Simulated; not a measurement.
# NaPt: a line through a two-coordinate scan

Aim: follow the energy of NaPt (P-6m2, No. 187; 2 atoms in the cell) along one coordinate, lattice constant a (and b), with the other held at lattice constant c = 4.420 Å.

Computed with an electronic-structure code (DFT LDA, scalar-relativistic, plane waves, PAW, unless a step's input says otherwise).

16 further runs of the same task are left out: 16 set aside as unsound or not needed.

**1. The structure to begin with**

The structure is hexagonal, space group P-6m2 (No. 187). The conventional cell has a = 2.756 Å, b = 2.756 Å, c = 4.804 Å, α = 90.00°, β = 90.00°, γ = 120.00°. Around Na (site symmetry -6m2) lie 6 Na at 2.76 Å and 6 Pt at 2.88 Å. Pt (site symmetry -6m2) is surrounded by 6 Pt at 2.76 Å and 6 Na at 2.88 Å.

Coordinates:

```cif
data_structure
_symmetry_space_group_name_H-M 'P-6m2'
_symmetry_Int_Tables_number 187
_cell_length_a 2.7562
_cell_length_b 2.7562
_cell_length_c 4.8039
_cell_angle_alpha 90.000
_cell_angle_beta 90.000
_cell_angle_gamma 120.000
_cell_volume 31.60
loop_
_atom_site_label
_atom_site_type_symbol
_atom_site_symmetry_multiplicity
_atom_site_Wyckoff_symbol
_atom_site_fract_x
_atom_site_fract_y
_atom_site_fract_z
_atom_site_occupancy
Na1 Na 1 f 0.66667 0.33333 0.50000 1
Pt1 Pt 1 c 0.33333 0.66667 0.00000 1
```

It goes back to an entry of the Materials Project, which need not be the stable form.

This cell was relaxed beforehand with the same method: volume 15.80 Å³/atom, gap on the mesh none (metal).

**2. Plan of the line**

The energy is mapped over the lattice constants a and c of the conventional cell.

- lattice constant a (and b): 7 values from 2.674 to 2.839 Å
- lattice constant c: 7 values from 4.228 to 5.380 Å

Nothing else is relaxed (symmetry fixes all fractional coordinates). Energies count from the relaxed crystal. Points are written as (first, second).

**3. Grid point (2.674 Å, 4.420 Å)**

input.yaml reads:

```yaml
crystal:
  lattice:
    - [2.6735, 0.0, 0.0]
    - [-1.33675, 2.315318917, 0.0]
    - [0.0, 0.0, 4.4196]
  atoms:
    - { symbol: Na, position: [0.6666666667, 0.3333333333, 0.5] }
    - { symbol: Pt, position: [0.3333333333, 0.6666666667, 0.0] }
basis:
  ecutwfc: 520.0
kpoints:
  mp_grid: { grid: [18, 18, 10] }
hamiltonian:
  xc: lda
  pseudopotentials: { kind: paw }
scf:
  occupations: { method: gaussian, width: 0.15 }
output:
  forces: true
  stress: true
  eigenvalues: true
```

The run is started by

```bash
dft run input.yaml --threads 1 --pin off --max-ram 2048MiB --backend cpu --events-out ev --progress --plain --runs-dir out
```

Standard output, shortened:

```text
Warning: RAYON_NUM_THREADS=1 ignored (pool sized by the plan → 1); use --threads N
[...]
Pseudopotentials: kind: paw
Pseudopotential: Na, paw, valence charge 9, recommended cutoff 420 eV (normal), Na.paw
Pseudopotential: Pt, paw, valence charge 18, recommended cutoff 420 eV (normal), Pt.paw
Functional definition: SPW92
[...]
Crystal: 2 atoms, lattice volume = 27.357 Å³
Basis set: ecut = 520 eV, 713 PW (Γ)
Bands: 18, of which v1, the nominal top of the filled ones, is band 14 counted from 1 (13 counted from 0)
Symmetry: 12 space group operations
Space group: P-6m2 (ITA 187), of the structure as read, at distance tolerance 3.0e-5 Å
k-points: 222 of 3240 (time reversal used)
[...]
SCF iter   1: F=—  HF=-13711.692319 eV  |F-HF|=—  |Δ(HF+E_count)|=         —  Δρ=1.08e-2  dr2=1.67e-2  ethr=1.77e-3  ⟨swp⟩=5.0  Hψ=17226  notcnv=0
[...]
SCF iter   6: F=-13711.683722 eV  HF=-13711.683722 eV  |F-HF|=1.19e-8  |Δ(HF+E_count)|=   5.56e-8  Δρ=1.04e-5  dr2=2.02e-8  ethr=3.70e-10  ⟨swp⟩=5.8  Hψ=17501  notcnv=0
[...]
SCF converged after 6 iterations
Free energy (F): -13711.683722 eV
[...]
E sigma→0 (E₀):  -13711.678961 eV
Entropy (-TS):   -0.009521 eV (-4.761 meV/atom)
Fermi energy:    16.874279 eV
[...]
--- Forces (eV/Å), atoms counted from 1 ---
  atom   1  Na    -0.00000000     0.00000000     0.00000000
  atom   2  Pt    -0.00000000    -0.00000000     0.00000000
[...]
--- Stress (GPa, compression-positive) ---
       20.595317      -0.000000       0.000000
        0.000000      20.595317       0.000000
        0.000000       0.000000      26.482917
  P = ⅓ Tr σ = 22.5579 GPa (225.579 kbar)
--- Band table (eV; the first three rows and the last of 222) ---
  k-point 0: bands = ["-81.6956", "-35.6897", "-35.6583", "-35.6583", "-35.1731", "-7.6523", "-7.4466", "-7.4466", "7.7938", "11.4382", "13.2090", "13.2090", "15.8417", "15.8417", "17.4929", "22.0525", "32.4302", "34.7734"]
[...]
```

Wall time 20 s (1 thread of Arm Neoverse N1, shared host); peak memory 0.41 GiB.

On the map this point reads 138 meV/atom.

**4. Point (2.701 Å, 4.420 Å)**

Changes to input.yaml since step 3:

```diff
@@ -2,4 +2,4 @@
   lattice:
-    - [2.6735, 0.0, 0.0]
-    - [-1.33675, 2.315318917, 0.0]
+    - [2.701, 0.0, 0.0]
+    - [-1.3505, 2.3391346156, 0.0]
     - [0.0, 0.0, 4.4196]
```

The run is started by

```bash
dft run input.yaml --threads 1 --pin off --max-ram 2048MiB --backend cpu --events-out ev --progress --plain --runs-dir out
```

Standard output, shortened:

```text
Warning: RAYON_NUM_THREADS=1 ignored (pool sized by the plan → 1); use --threads N
[...]
Pseudopotentials: kind: paw
Pseudopotential: Na, paw, valence charge 9, recommended cutoff 420 eV (normal), Na.paw
Pseudopotential: Pt, paw, valence charge 18, recommended cutoff 420 eV (normal), Pt.paw
Functional definition: SPW92
[...]
Crystal: 2 atoms, lattice volume = 27.923 Å³
Basis set: ecut = 520 eV, 713 PW (Γ)
Bands: 18, of which v1, the nominal top of the filled ones, is band 14 counted from 1 (13 counted from 0)
Symmetry: 12 space group operations
Space group: P-6m2 (ITA 187), of the structure as read, at distance tolerance 3.0e-5 Å
k-points: 222 of 3240 (time reversal used)
[...]
SCF iter   1: F=—  HF=-13711.753991 eV  |F-HF|=—  |Δ(HF+E_count)|=         —  Δρ=1.07e-2  dr2=1.52e-2  ethr=1.77e-3  ⟨swp⟩=5.0  Hψ=17163  notcnv=0
[...]
SCF iter   6: F=-13711.746024 eV  HF=-13711.746024 eV  |F-HF|=5.35e-9  |Δ(HF+E_count)|=   5.00e-8  Δρ=8.65e-6  dr2=1.26e-8  ethr=3.70e-10  ⟨swp⟩=5.8  Hψ=17334  notcnv=0
[...]
SCF converged after 6 iterations
Free energy (F): -13711.746024 eV
[...]
E sigma→0 (E₀):  -13711.741212 eV
Entropy (-TS):   -0.009626 eV (-4.813 meV/atom)
Fermi energy:    16.371781 eV
[...]
--- Forces (eV/Å), atoms counted from 1 ---
  atom   1  Na     0.00000000     0.00000000     0.00000000
  atom   2  Pt    -0.00000000    -0.00000000     0.00000000
[...]
--- Stress (GPa, compression-positive) ---
       14.834815       0.000000      -0.000000
        0.000000      14.834815      -0.000000
       -0.000000      -0.000000      24.069587
  P = ⅓ Tr σ = 17.9131 GPa (179.131 kbar)
--- Band table (eV; the first three rows and the last of 222) ---
  k-point 0: bands = ["-82.0954", "-36.0897", "-36.0766", "-36.0766", "-35.5379", "-8.0194", "-7.8348", "-7.8348", "7.5299", "11.1313", "12.8560", "12.8560", "15.3539", "15.3539", "17.1560", "21.6452", "31.9092", "34.0358"]
[...]
```

It took 20 s on 1 thread of Arm Neoverse N1, shared host; peak memory 0.41 GiB.

That is 107 meV/atom from the zero.

**5. Point (2.729 Å, 4.420 Å)**

Changes to input.yaml since step 4:

```diff
@@ -2,4 +2,4 @@
   lattice:
-    - [2.701, 0.0, 0.0]
-    - [-1.3505, 2.3391346156, 0.0]
+    - [2.7286, 0.0, 0.0]
+    - [-1.3643, 2.3630369168, 0.0]
     - [0.0, 0.0, 4.4196]
```

The run is started by

```bash
dft run input.yaml --threads 1 --pin off --max-ram 2048MiB --backend cpu --events-out ev --progress --plain --runs-dir out
```

Standard output, shortened:

```text
Warning: RAYON_NUM_THREADS=1 ignored (pool sized by the plan → 1); use --threads N
[...]
Pseudopotentials: kind: paw
Pseudopotential: Na, paw, valence charge 9, recommended cutoff 420 eV (normal), Na.paw
Pseudopotential: Pt, paw, valence charge 18, recommended cutoff 420 eV (normal), Pt.paw
Functional definition: SPW92
[...]
Crystal: 2 atoms, lattice volume = 28.497 Å³
Basis set: ecut = 520 eV, 785 PW (Γ)
Bands: 18, of which v1, the nominal top of the filled ones, is band 14 counted from 1 (13 counted from 0)
Symmetry: 12 space group operations
Space group: P-6m2 (ITA 187), of the structure as read, at distance tolerance 3.1e-5 Å
k-points: 222 of 3240 (time reversal used)
[...]
SCF iter   1: F=—  HF=-13711.797330 eV  |F-HF|=—  |Δ(HF+E_count)|=         —  Δρ=1.07e-2  dr2=1.40e-2  ethr=1.77e-3  ⟨swp⟩=5.0  Hψ=17160  notcnv=0
[...]
SCF iter   6: F=-13711.789903 eV  HF=-13711.789903 eV  |F-HF|=2.45e-9  |Δ(HF+E_count)|=   4.53e-8  Δρ=7.80e-6  dr2=9.55e-9  ethr=3.70e-10  ⟨swp⟩=5.8  Hψ=17331  notcnv=0
[...]
SCF converged after 6 iterations
Free energy (F): -13711.789903 eV
[...]
E sigma→0 (E₀):  -13711.785048 eV
Entropy (-TS):   -0.009709 eV (-4.854 meV/atom)
Fermi energy:    15.885635 eV
[...]
--- Forces (eV/Å), atoms counted from 1 ---
  atom   1  Na     0.00000000     0.00000000     0.00000000
  atom   2  Pt    -0.00000000    -0.00000000     0.00000000
[...]
--- Stress (GPa, compression-positive) ---
        9.805519       0.000000       0.000000
        0.000000       9.805519       0.000000
        0.000000       0.000000      21.780302
  P = ⅓ Tr σ = 13.7971 GPa (137.971 kbar)
--- Band table (eV; the first three rows and the last of 222) ---
  k-point 0: bands = ["-82.4833", "-36.4811", "-36.4811", "-36.4785", "-35.8961", "-8.3795", "-8.2143", "-8.2143", "7.2734", "10.8324", "12.5117", "12.5117", "14.8819", "14.8819", "16.8294", "21.2488", "31.3960", "33.3147"]
[...]
```

Wall time 20 s (1 thread of Arm Neoverse N1, shared host); peak memory 0.42 GiB.

That is 85 meV/atom from the zero.

**6. Grid point (2.756 Å, 4.420 Å)**

Changes to input.yaml since step 5:

```diff
@@ -2,4 +2,4 @@
   lattice:
-    - [2.7286, 0.0, 0.0]
-    - [-1.3643, 2.3630369168, 0.0]
+    - [2.7561515952, 0.0, 0.0]
+    - [-1.3780757976, 2.3868972981, 0.0]
     - [0.0, 0.0, 4.4196]
@@ -21 +21,5 @@
   eigenvalues: true
+  write_density: true
+  write_potential: true
+  elf: true
+  volumetric_format: npy
```

The run is started by

```bash
dft run input.yaml --threads 1 --pin off --max-ram 2048MiB --backend cpu --events-out ev --progress --plain --runs-dir out
```

Standard output, shortened:

```text
Warning: RAYON_NUM_THREADS=1 ignored (pool sized by the plan → 1); use --threads N
[...]
Pseudopotentials: kind: paw
Pseudopotential: Na, paw, valence charge 9, recommended cutoff 420 eV (normal), Na.paw
Pseudopotential: Pt, paw, valence charge 18, recommended cutoff 420 eV (normal), Pt.paw
Functional definition: SPW92
[...]
Crystal: 2 atoms, lattice volume = 29.075 Å³
Basis set: ecut = 520 eV, 785 PW (Γ)
Bands: 18, of which v1, the nominal top of the filled ones, is band 14 counted from 1 (13 counted from 0)
Symmetry: 12 space group operations
Space group: P-6m2 (ITA 187), of the structure as read, at distance tolerance 3.1e-5 Å
k-points: 222 of 3240 (time reversal used)
[...]
SCF iter   1: F=—  HF=-13711.824209 eV  |F-HF|=—  |Δ(HF+E_count)|=         —  Δρ=1.06e-2  dr2=1.31e-2  ethr=1.77e-3  ⟨swp⟩=5.0  Hψ=17143  notcnv=0
[...]
SCF iter   6: F=-13711.817234 eV  HF=-13711.817234 eV  |F-HF|=1.29e-9  |Δ(HF+E_count)|=   4.38e-8  Δρ=7.75e-6  dr2=9.06e-9  ethr=3.70e-10  ⟨swp⟩=9.0  Hψ=24568  notcnv=0
[...]
SCF converged after 6 iterations
Free energy (F): -13711.817234 eV
[...]
E sigma→0 (E₀):  -13711.812431 eV
Entropy (-TS):   -0.009608 eV (-4.804 meV/atom)
Fermi energy:    15.416872 eV
[...]
--- Forces (eV/Å), atoms counted from 1 ---
  atom   1  Na     0.00000000     0.00000000     0.00000000
  atom   2  Pt     0.00000000    -0.00000000     0.00000000
[...]
--- Stress (GPa, compression-positive) ---
        5.443804       0.000000       0.000000
       -0.000000       5.443804       0.000000
        0.000000       0.000000      19.633248
  P = ⅓ Tr σ = 10.1736 GPa (101.736 kbar)
--- Band table (eV; the first three rows and the last of 222) ---
  k-point 0: bands = ["-82.8581", "-36.8707", "-36.8707", "-36.8543", "-36.2455", "-8.7307", "-8.5831", "-8.5831", "7.0251", "10.5429", "12.1773", "12.1773", "14.4275", "14.4275", "16.5145", "20.8650", "30.8930", "32.6135"]
[...]
```

It took 31 s on 1 thread of Arm Neoverse N1, shared host; peak memory 0.41 GiB.

Density in a lattice plane of the grid's cell (edges 2.76 and 4.42 Å, at 0.333 of the third edge), which holds Na.

Ten even steps from ' ' (0.06 e/Å³) to '@' (18.69 e/Å³):
```
    ..                      
                            
                            
                            
                            
                            
                            
                ::----..    
              ::++####==..  
              --##@@@@++..  
              ::++####==..  
                ::----..    
                            
                            
                            
                            
                            
                            
    ..                      
    ....                    
```
Columns run along the first of these edges and rows up along the second, over one cell in 14 and 20 even steps from the bottom left corner. Atoms in the plane (fractional): Na at (0.67, 0.50).

ELF in the same plane.

Ten even steps from '0' (0.03) to '9' (0.61):
```
56666544444444
55665544444444
45555444444444
45555443222334
45555421100113
24543100010000
01321002577510
00110038999972
00000179756895
10000289634797
00000179756895
00110038999972
01321002577510
24543100010000
45555421100113
45555443222334
45555444444444
55665544444444
56666544444444
56666544444444
```
Columns run along the first of these edges and rows up along the second, over one cell in 14 and 20 even steps from the bottom left corner. Atoms in the plane (fractional): Na at (0.67, 0.50).

Both are smooth fields of the valence electrons: close to the nuclei they are not physical.

On the map this point reads 72 meV/atom.

**7. The run at (2.811 Å, 4.420 Å)**

Changes to input.yaml since step 6:

```diff
@@ -2,4 +2,4 @@
   lattice:
-    - [2.7561515952, 0.0, 0.0]
-    - [-1.3780757976, 2.3868972981, 0.0]
+    - [2.8113, 0.0, 0.0]
+    - [-1.40565, 2.4346572177, 0.0]
     - [0.0, 0.0, 4.4196]
@@ -21,5 +21 @@
   eigenvalues: true
-  write_density: true
-  write_potential: true
-  elf: true
-  volumetric_format: npy
```

The run is started by

```bash
dft run input.yaml --threads 1 --pin off --max-ram 2048MiB --backend cpu --events-out ev --progress --plain --runs-dir out
```

Standard output, shortened:

```text
Warning: RAYON_NUM_THREADS=1 ignored (pool sized by the plan → 1); use --threads N
[...]
Pseudopotentials: kind: paw
Pseudopotential: Na, paw, valence charge 9, recommended cutoff 420 eV (normal), Na.paw
Pseudopotential: Pt, paw, valence charge 18, recommended cutoff 420 eV (normal), Pt.paw
Functional definition: SPW92
[...]
Crystal: 2 atoms, lattice volume = 30.250 Å³
Basis set: ecut = 520 eV, 809 PW (Γ)
Bands: 18, of which v1, the nominal top of the filled ones, is band 14 counted from 1 (13 counted from 0)
Symmetry: 12 space group operations
Space group: P-6m2 (ITA 187), of the structure as read, at distance tolerance 3.1e-5 Å
k-points: 222 of 3240 (time reversal used)
[...]
SCF iter   1: F=—  HF=-13711.836128 eV  |F-HF|=—  |Δ(HF+E_count)|=         —  Δρ=1.06e-2  dr2=1.22e-2  ethr=1.77e-3  ⟨swp⟩=5.0  Hψ=17057  notcnv=0
[...]
SCF iter   6: F=-13711.829708 eV  HF=-13711.829708 eV  |F-HF|=2.10e-9  |Δ(HF+E_count)|=   4.24e-8  Δρ=7.35e-6  dr2=8.32e-9  ethr=3.70e-10  ⟨swp⟩=5.6  Hψ=16709  notcnv=0
[...]
SCF converged after 6 iterations
Free energy (F): -13711.829708 eV
[...]
E sigma→0 (E₀):  -13711.824984 eV
Entropy (-TS):   -0.009447 eV (-4.724 meV/atom)
Fermi energy:    14.517893 eV
[...]
--- Forces (eV/Å), atoms counted from 1 ---
  atom   1  Na     0.00000000    -0.00000000     0.00000000
  atom   2  Pt     0.00000000     0.00000000     0.00000000
[...]
--- Stress (GPa, compression-positive) ---
       -1.687870       0.000000       0.000000
       -0.000000      -1.687870       0.000000
        0.000000       0.000000      15.869778
  P = ⅓ Tr σ = 4.1647 GPa (41.647 kbar)
--- Band table (eV; the first three rows and the last of 222) ---
  k-point 0: bands = ["-83.5764", "-37.6152", "-37.6152", "-37.5729", "-36.9185", "-9.4065", "-9.2898", "-9.2898", "6.5477", "9.9879", "11.5298", "11.5298", "13.5630", "13.5630", "15.9162", "20.1321", "29.9102", "31.2646"]
[...]
```

It took 21 s on 1 thread of Arm Neoverse N1, shared host; peak memory 0.42 GiB.

On the map this point reads 65 meV/atom.

**8. The line in numbers**

```
lattice constant a (and b) (Å)  step  energy (meV/atom)  slope (meV/atom per Å)  pressure (GPa)
                         2.674     3                138                   −1315            22.6
                         2.701     4                107                    −957            17.9
                         2.729     5                 85                    −639            13.8
                         2.756     6                 72                    −358            10.2
                         2.784     –                 65                    −109             7.0
                         2.811     7                 65                     113             4.2
                         2.839     –                 71                     307             1.7
```

Energies count from the relaxed crystal. Rows without a step come from runs not printed here or follow by symmetry. Slopes come from the forces (and the stress, where the cell changes), not from differences of energies.

In words: Along the line the energy is lowest at 2.784 Å, 65 meV/atom from the zero. Energies and slopes round the minimum, fitted together, put the minimum at 2.7968 Å, with a curvature of about 8100 meV/atom per Å². The highest point computed, at 2.674 Å, lies 73 meV/atom above the lowest. This is one cut through a surface in two coordinates; the map's lowest point lies off it. Spin-orbit coupling is left out for Pt.
